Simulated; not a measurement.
# Cu on MoS2 (001), part 2 of 4

Aim: for MoS2, cut and relax a (001) slab, then compare the adsorption sites of Cu.

DFT PBE+D3(BJ), scalar-relativistic, plane waves, PAW. Earlier steps stand in the parts before.

**4. Start: Cu, top (S)**

With the adsorbate the run is spin-polarised.

File input.yaml:

```yaml
crystal:
  lattice:
    - [6.2983394239, 0.0, 0.0]
    - [-3.149169712, 5.4545219428, 0.0]
    - [0.0, 0.0, 34.2213610502]
  atoms:
    - { symbol: S, position: [0.3333333333, 0.1666666667, 0.2483828737] }
    - { symbol: S, position: [0.3333333333, 0.6666666667, 0.2483828737] }
    - { symbol: S, position: [0.8333333333, 0.1666666667, 0.2483828737] }
    - { symbol: S, position: [0.8333333333, 0.6666666667, 0.2483828737] }
    - { symbol: Mo, position: [0.1666666667, 0.3333333333, 0.2941365959] }
    - { symbol: Mo, position: [0.1666666667, 0.8333333333, 0.2941365959] }
    - { symbol: Mo, position: [0.6666666667, 0.3333333333, 0.2941365959] }
    - { symbol: Mo, position: [0.6666666667, 0.8333333333, 0.2941365959] }
    - { symbol: S, position: [0.3333333333, 0.1666666667, 0.3398903182] }
    - { symbol: S, position: [0.3333333333, 0.6666666667, 0.3398903182] }
    - { symbol: S, position: [0.8333333333, 0.1666666667, 0.3398903182] }
    - { symbol: S, position: [0.8333333333, 0.6666666667, 0.3398903182] }
    - { symbol: S, position: [0.1666666667, 0.3333333333, 0.4250247633] }
    - { symbol: S, position: [0.1666666667, 0.8333333333, 0.4250247633] }
    - { symbol: S, position: [0.6666666667, 0.3333333333, 0.4250247633] }
    - { symbol: S, position: [0.6666666667, 0.8333333333, 0.4250247633] }
    - { symbol: Mo, position: [0.3333333333, 0.1666666667, 0.4707812404] }
    - { symbol: Mo, position: [0.3333333333, 0.6666666667, 0.4707812404] }
    - { symbol: Mo, position: [0.8333333333, 0.1666666667, 0.4707812404] }
    - { symbol: Mo, position: [0.8333333333, 0.6666666667, 0.4707812404] }
    - { symbol: S, position: [0.1666666667, 0.3333333333, 0.5165377106] }
    - { symbol: S, position: [0.1666666667, 0.8333333333, 0.5165377106] }
    - { symbol: S, position: [0.6666666667, 0.3333333333, 0.5165377106] }
    - { symbol: S, position: [0.6666666667, 0.8333333333, 0.5165377106] }
    - { symbol: S, position: [0.3333333333, 0.1666666667, 0.6021102028] }
    - { symbol: S, position: [0.3333333333, 0.6666666667, 0.6021102028] }
    - { symbol: S, position: [0.8333333333, 0.1666666667, 0.6021102028] }
    - { symbol: S, position: [0.8333333333, 0.6666666667, 0.6021102028] }
    - { symbol: Mo, position: [0.1666666667, 0.3333333333, 0.6479093242] }
    - { symbol: Mo, position: [0.1666666667, 0.8333333333, 0.6479093242] }
    - { symbol: Mo, position: [0.6666666667, 0.3333333333, 0.6479093242] }
    - { symbol: Mo, position: [0.6666666667, 0.8333333333, 0.6479093242] }
    - { symbol: S, position: [0.3333333333, 0.1666666667, 0.6937645155] }
    - { symbol: S, position: [0.3333333333, 0.6666666667, 0.6937645155] }
    - { symbol: S, position: [0.8333333333, 0.1666666667, 0.6937645155] }
    - { symbol: S, position: [0.8333333333, 0.6666666667, 0.6937645155] }
    - { symbol: Cu, position: [0.8333333333, 0.6666666667, 0.7633117202], spin: 1.0 }
basis:
  ecutwfc: 420
kpoints:
  mp_grid: { grid: [6, 6, 1] }
hamiltonian:
  xc: pbe
  dispersion: d3bj
scf:
  occupations: { method: gaussian, width: 0.05 }
output:
  forces: true
  eigenvalues: true
  populations: true
  write_density: true
  write_potential: true
  elf: true
  volumetric_format: npy
magnetization:
  spin_polarized: true
relax:
  adjacent_minimum: "off"
  f_tol: 0.03
  max_steps: 70
  constraints: [{ sites: [0, 1, 2, 3, 4, 5, 6, 7, 8, 9, 10, 11, 12, 13, 14, 15] }]
efield:
  axis: 3
  dipole_correction: true
```

Started as:

```sh
$ dft run input.yaml --threads 8 --pin off --max-ram 22528MiB --backend cpu --events-out ev --progress --plain --runs-dir out
```

Standard output:

```text
Warning: RAYON_NUM_THREADS=8 ignored (pool sized by the plan → 8); use --threads N
Engine: dft, x86_64-unknown-linux-gnu
Pseudopotentials: kind: paw
Pseudopotential: S, paw, valence charge 6, recommended cutoff 420 eV (normal), S.paw
Pseudopotential: Mo, paw, valence charge 14, recommended cutoff 420 eV (normal), Mo.paw
Pseudopotential: Cu, paw, valence charge 19, recommended cutoff 420 eV (normal), Cu.paw
Functional definition: PBE
  parameter kappa = 0.804
  parameter beta = 0.06672455060314922
  exchange = pbe_x(kappa = kappa, mu = beta*pi^2/3)
  correlation = pbe_c(beta = beta)
Crystal: 37 atoms, lattice volume = 1175.655 Å³
Basis set: ecut = 420 eV, 23011 PW (Γ), exchange–correlation on 90×90×480 points (8 copies of the dense FFT grid, shifted against one another)
Bands: 203, of which v1, the nominal top of the filled ones, is band 166 counted from 1 (165 counted from 0)
Symmetry: 6 space group operations
k-points: 7 of 36 (time reversal used)
Non-local potential: S, projectors of the file, l = 0: 2, l = 1: 2, l = 2: 2
Non-local potential: Mo, projectors of the file, l = 0: 3, l = 1: 2, l = 2: 2, l = 3: 1
Non-local potential: Cu, projectors of the file, l = 0: 3, l = 1: 2, l = 2: 3, l = 3: 1
PAW form: soft (Blöchl's): semilocal exchange-correlation on the pseudo side does not see the compensation charge
PAW one-centre angular grid: S, 110 points (default); XC on 64 Gauss nodes
PAW one-centre angular grid: Mo, 590 points (default); XC on 64 Gauss nodes
PAW one-centre angular grid: Cu, 590 points (default); XC on 64 Gauss nodes
Starting moments: Σ|m| = 1 μB on 1 of 37 sites
Initial wavefunctions: pseudopotential atomic-orbital guess
Functional: x = pbe(κ = 0.804, μ = 0.2195149727645171), c = pbe(β = 0.06672455060314922)
SCF iter   1: F=—  HF=-87807.227890 eV  |F-HF|=—  |Δ(HF+E_count)|=         —  Δρ=3.68e-2 (↑3.68e-2 ↓3.20e-2)  dr2=8.08e1  dr2_m=8.14e-1  M=0.155 μB ∫|m|=0.593 μB  β_m=0.30  ethr=3.10e-3  p=0.000 e·Å  D=2.24e-7 V/Å  ΔV_dip=-0.00 eV  dr2_dipole=2.46e0  V_vac-E_F(+/−)=4.61/4.61 eV  ⟨swp⟩=7.9  Hψ=13123  notcnv=0
efield: sawtooth ramp at fractional position 0.9558 (placed from the atoms, in the widest stretch of the axis that holds none; the zero of the levels goes with the place), width 0.1000; the density the first Hamiltonian is built on has a dipole p = 0.000 e·Å; the dipole correction subtracts the counter field D = 2.24e-7 V/Å, which shifts the + side's vacuum level by -0.00 eV against the − side's; the planar-averaged density in the ramp window peaks in size at 2.8e-6 e/Å³
preconditioner: auto → LDOS  [metal: Δε(μ)=0.034 eV  Ē_g=8.343 eV  σ=0.050 eV  W_gap=0.37  n_scr=216 (ndim 8)  ℏωp=16.3 eV  f_vac=0.435  D(μ)=7.01/eV (n_scr^D=10)]
spin=Collinear: LDOS preconditioning applied to the charge; magnetization (m = ρ↑ − ρ↓) channel mixes plain (no charge-response kernel on spin).
SCF iter   2: F=—  HF=-87791.921743 eV  |F-HF|=—  |Δ(HF+E_count)|=    1.53e1  Δρ=1.86e-2 (↑1.86e-2 ↓1.21e-2)  dr2=1.30e1  dr2_m=8.28e-1  M=0.108 μB ∫|m|=0.337 μB  β_m=0.30  ethr=3.10e-3  p=0.192 e·Å  D=2.96e-2 V/Å  ΔV_dip=-1.01 eV  dr2_dipole=9.62e-1  V_vac-E_F(+/−)=4.35/5.37 eV  ⟨swp⟩=3.0  Hψ=5817  notcnv=0  defer=400  κ⁻¹=1.0e0(r=1)
SCF iter   3: F=—  HF=-87790.445005 eV  |F-HF|=—  |Δ(HF+E_count)|=    1.48e0  Δρ=1.20e-2 (↑1.05e-2 ↓1.20e-2)  dr2=3.29e0  dr2_m=6.77e-1  M=0.023 μB ∫|m|=0.157 μB  β_m=0.30  ethr=3.10e-3  p=-0.029 e·Å  D=-4.46e-3 V/Å  ΔV_dip=0.15 eV  dr2_dipole=8.82e-1  V_vac-E_F(+/−)=4.26/4.11 eV  ⟨swp⟩=2.5  Hψ=4344  notcnv=0  defer=388  κ⁻¹=1.2e-1(r=2)
SCF iter   4: F=—  HF=-87790.097123 eV  |F-HF|=—  |Δ(HF+E_count)|=   3.48e-1  Δρ=9.12e-3 (↑9.12e-3 ↓5.64e-3)  dr2=1.55e0  dr2_m=3.31e-1  M=0.045 μB ∫|m|=0.160 μB  β_m=0.30  ethr=9.93e-4  p=0.083 e·Å  D=1.28e-2 V/Å  ΔV_dip=-0.44 eV  dr2_dipole=1.47e-1  V_vac-E_F(+/−)=4.04/4.48 eV  ⟨swp⟩=2.1  Hψ=3796  notcnv=0  defer=402  κ⁻¹=2.4e-2(r=3)
[... 101 lines left out ...]
  atoms:
    - { symbol: S, position: [0.33333333333333326, 0.1666666666666667, 0.24838287370000003] }
    - { symbol: S, position: [0.33333333333333326, 0.6666666666666667, 0.24838287370000003] }
    - { symbol: S, position: [0.8333333333333334, 0.1666666666666667, 0.24838287370000003] }
    - { symbol: S, position: [0.8333333333333333, 0.6666666666666667, 0.24838287370000003] }
    - { symbol: Mo, position: [0.16666666666666663, 0.3333333333333334, 0.2941365959] }
    - { symbol: Mo, position: [0.16666666666666669, 0.8333333333333334, 0.2941365959] }
    - { symbol: Mo, position: [0.6666666666666665, 0.3333333333333334, 0.2941365959] }
    - { symbol: Mo, position: [0.6666666666666666, 0.8333333333333335, 0.2941365959] }
    - { symbol: S, position: [0.33333333333333326, 0.1666666666666667, 0.33989031820000004] }
    - { symbol: S, position: [0.33333333333333326, 0.6666666666666667, 0.33989031820000004] }
    - { symbol: S, position: [0.8333333333333334, 0.1666666666666667, 0.33989031820000004] }
    - { symbol: S, position: [0.8333333333333333, 0.6666666666666667, 0.33989031820000004] }
    - { symbol: S, position: [0.16666666666666663, 0.3333333333333334, 0.42502476330000005] }
    - { symbol: S, position: [0.16666666666666669, 0.8333333333333334, 0.42502476330000005] }
    - { symbol: S, position: [0.6666666666666665, 0.3333333333333334, 0.42502476330000005] }
    - { symbol: S, position: [0.6666666666666666, 0.8333333333333335, 0.42502476330000005] }
    - { symbol: Mo, position: [0.3333327861641116, 0.16666721383588834, 0.47077680847049175] }
    - { symbol: Mo, position: [0.33333278616411166, 0.6666655723282234, 0.47077680847049175] }
    - { symbol: Mo, position: [0.8333344276717765, 0.1666672138358883, 0.47077680847049175] }
    - { symbol: Mo, position: [0.8333333333333333, 0.6666666666666667, 0.4708099266204795] }
    - { symbol: S, position: [0.16666666666666663, 0.3333333333333334, 0.5165643169222045] }
    - { symbol: S, position: [0.16677765755781518, 0.8333888287789074, 0.5165432107083489] }
    - { symbol: S, position: [0.6666111712210923, 0.3332223424421849, 0.5165432107083489] }
    - { symbol: S, position: [0.6666111712210924, 0.8333888287789076, 0.5165432107083489] }
    - { symbol: S, position: [0.3332236943540155, 0.16677630564598447, 0.60201351156707] }
    - { symbol: S, position: [0.3332236943540155, 0.6664473887080312, 0.60201351156707] }
    - { symbol: S, position: [0.8335526112919689, 0.16677630564598445, 0.60201351156707] }
    - { symbol: S, position: [0.8333333333333333, 0.6666666666666667, 0.6013049249575506] }
    - { symbol: Mo, position: [0.16666666666666663, 0.3333333333333334, 0.6479791358693944] }
    - { symbol: Mo, position: [0.1651140544211211, 0.8325570272105607, 0.6476285546199235] }
    - { symbol: Mo, position: [0.6674429727894394, 0.3348859455788791, 0.6476285546199235] }
    - { symbol: Mo, position: [0.6674429727894394, 0.8325570272105606, 0.6476285546199235] }
    - { symbol: S, position: [0.3333004317053283, 0.1666995682946716, 0.6938903723461849] }
    - { symbol: S, position: [0.33330043170532836, 0.6666008634106569, 0.6938903723461849] }
    - { symbol: S, position: [0.8333991365893431, 0.16669956829467164, 0.6938903723461849] }
    - { symbol: S, position: [0.8333333333333333, 0.6666666666666667, 0.6928511813731744] }
    - { symbol: Cu, position: [0.8333333333333333, 0.6666666666666667, 0.7555141069625391] }
--- Löwdin populations: 37 sites ---
  site symbol       q [e]    m [muB]
     0      S      6.0551    -0.0000
     1      S      6.0551    -0.0000
     2      S      6.0551    -0.0000
     3      S      6.0551    -0.0000
     4     Mo     13.6865    -0.0000
     5     Mo     13.6865    -0.0000
     6     Mo     13.6865    -0.0000
     7     Mo     13.6865    -0.0000
     8      S      6.0559    -0.0000
     9      S      6.0559    -0.0000
    10      S      6.0559    -0.0000
    11      S      6.0558    -0.0000
    12      S      6.0536    -0.0000
    13      S      6.0537    -0.0000
    14      S      6.0537    -0.0000
    15      S      6.0537    -0.0000
    16     Mo     13.6918    -0.0000
    17     Mo     13.6918    -0.0000
    18     Mo     13.6918    -0.0000
    19     Mo     13.6913    -0.0000
    20      S      6.0574    -0.0000
    21      S      6.0564    -0.0000
    22      S      6.0564    -0.0000
    23      S      6.0564    -0.0000
    24      S      6.0503    -0.0000
    25      S      6.0503    -0.0000
    26      S      6.0503    -0.0000
    27      S      6.0570     0.0000
    28     Mo     13.6891     0.0000
    29     Mo     13.6989     0.0000
    30     Mo     13.6989     0.0000
    31     Mo     13.6989     0.0000
    32      S      6.0923     0.0000
    33      S      6.0923     0.0000
    34      S      6.0923     0.0000
    35      S      6.0569     0.0000
    36     Cu     18.8051     0.0003
  spilling = 0.007462 (of n_electrons = 331.000000)
```

Wall time 3.2 min (8 threads of Intel Xeon 6975P-C (Granite Rapids), shared host); peak memory 8.8 GiB.

The steps of the relaxation:

```
step  E - E(step 1) (eV/cell)  largest force component (eV/Å)
   1                   0.0000                          0.9876
   2                  -0.0992                          0.7581
   3                  -0.1355                          0.7238
   4                  -0.1584                          0.0833
   5                  -0.1595                          0.0180
```

Step 1 is the start.

Read from this run: work function 3.80 eV (top face), 4.71 eV (bottom face); dipole along +c 0.172 e·Å per cell.

Plane-averaged electrostatic potential energy of an electron across the slab, counted from the Fermi level:

z (Å), V (eV) and a bar:
```
     2.57       4.71 ##############################
     3.14       4.71 ##############################
     3.71       4.71 ##############################
     4.28       4.71 ##############################
     4.85       4.71 ##############################
     5.42       4.70 ##############################
     5.99       4.69 ##############################
     6.84       4.42 ##############################
     7.41       3.00 ############################
     7.98      -4.62 ###################
     8.56      -9.16 #############
     9.13      -7.50 ###############
     9.70     -15.85 #####
    10.27     -18.68 #
    10.84      -8.14 ##############
    11.41      -9.18 #############
    11.98      -7.12 ################
    12.55       1.68 ##########################
    13.12       3.65 #############################
    13.97      -3.65 ####################
    14.54      -9.09 #############
    15.11      -7.71 ###############
    15.68     -14.69 ######
    16.26     -19.31 #
    16.83      -8.85 #############
    17.40      -9.09 #############
    17.97      -7.69 ###############
    18.54       1.08 ##########################
    19.11       3.62 #############################
    19.68       1.63 ##########################
    20.25      -7.17 ################
    21.10      -8.08 ##############
    21.67     -13.32 ########
    22.24     -19.88 
    22.81     -10.09 ############
    23.38      -8.99 #############
    23.95      -8.45 ##############
    24.53      -0.19 ########################
    25.10       2.51 ###########################
    25.67       0.61 #########################
    26.24       1.03 ##########################
    26.81       3.12 ############################
    27.38       3.61 #############################
    28.23       3.77 #############################
    28.80       3.79 #############################
    29.37       3.80 #############################
    29.94       3.80 #############################
    30.51       3.80 #############################
    31.08       3.80 #############################
    31.65       3.80 #############################
```

Site by site:

| atom | Löwdin electrons |
| --- | --- |
| S1 | 6.06 |
| S2 | 6.06 |
| S3 | 6.06 |
| S4 | 6.06 |
| Mo5 | 13.69 |
| Mo6 | 13.69 |
| Mo7 | 13.69 |
| Mo8 | 13.69 |
| S9 | 6.06 |
| S10 | 6.06 |
| S11 | 6.06 |
| S12 | 6.06 |
| S13 | 6.05 |
| S14 | 6.05 |
| S15 | 6.05 |
| S16 | 6.05 |
| Mo17 | 13.69 |
| Mo18 | 13.69 |
| Mo19 | 13.69 |
| Mo20 | 13.69 |
| S21 | 6.06 |
| S22 | 6.06 |
| S23 | 6.06 |
| S24 | 6.06 |
| S25 | 6.05 |
| S26 | 6.05 |
| S27 | 6.05 |
| S28 | 6.06 |
| Mo29 | 13.69 |
| Mo30 | 13.70 |
| Mo31 | 13.70 |
| Mo32 | 13.70 |
| S33 | 6.09 |
| S34 | 6.09 |
| S35 | 6.09 |
| S36 | 6.06 |
| Cu37 | 18.81 |

The Löwdin counts miss 2.47 of the 331 electrons, which the atomic orbitals do not span, so they are no charges.

Density in a lattice plane of the grid's cell (edges 6.30 and 34.22 Å, at 0.666 of the third edge), which holds S and Mo and Cu.

Ten even steps from ' ' (0.00 e/Å³) to '@' (42.55 e/Å³):
```
            
            
            
            
          @@
            
            
            
            
            
            
            
            
            
            
            
            
            
            
            
```
Columns run along the first of these edges and rows up along the second, over one cell in 6 and 20 even steps from the bottom left corner. Atoms in the plane (fractional): S at (0.33, 0.25), S at (0.83, 0.25), S at (0.33, 0.34), S at (0.83, 0.34), Mo at (0.33, 0.47), Mo at (0.83, 0.47), S at (0.33, 0.60), S at (0.83, 0.60), S at (0.33, 0.69), S at (0.83, 0.69), Cu at (0.83, 0.76).

ELF in the same plane.

Ten even steps from ' ' (0.00) to '@' (0.82):
```
            
            
::      ::--
::..  ..::..
::  --  ::@@
%%%%::%%%%::
::::::::--::
%%%%  %%%%  
..::  ..::  
****--****--
----##----##
++++  ++++  
%%%%**%%%%**
::::--::::--
%%%%  %%%%  
....@@....@@
            
            
            
            
```
Columns run along the first of these edges and rows up along the second, over one cell in 6 and 20 even steps from the bottom left corner. Atoms in the plane (fractional): S at (0.33, 0.25), S at (0.83, 0.25), S at (0.33, 0.34), S at (0.83, 0.34), Mo at (0.33, 0.47), Mo at (0.83, 0.47), S at (0.33, 0.60), S at (0.83, 0.60), S at (0.33, 0.69), S at (0.83, 0.69), Cu at (0.83, 0.76).

Both are smooth fields of the valence electrons: close to the nuclei they are not physical.

Outside the cores ELF peaks at 0.96 beside S, off the lines to its neighbours, 0.9 Å from S; 0.88 on the S–Mo line, 0.8 Å from S; 0.88 on the S–Cu line, 0.8 Å from S.

(Continued in part 3 of 4.)
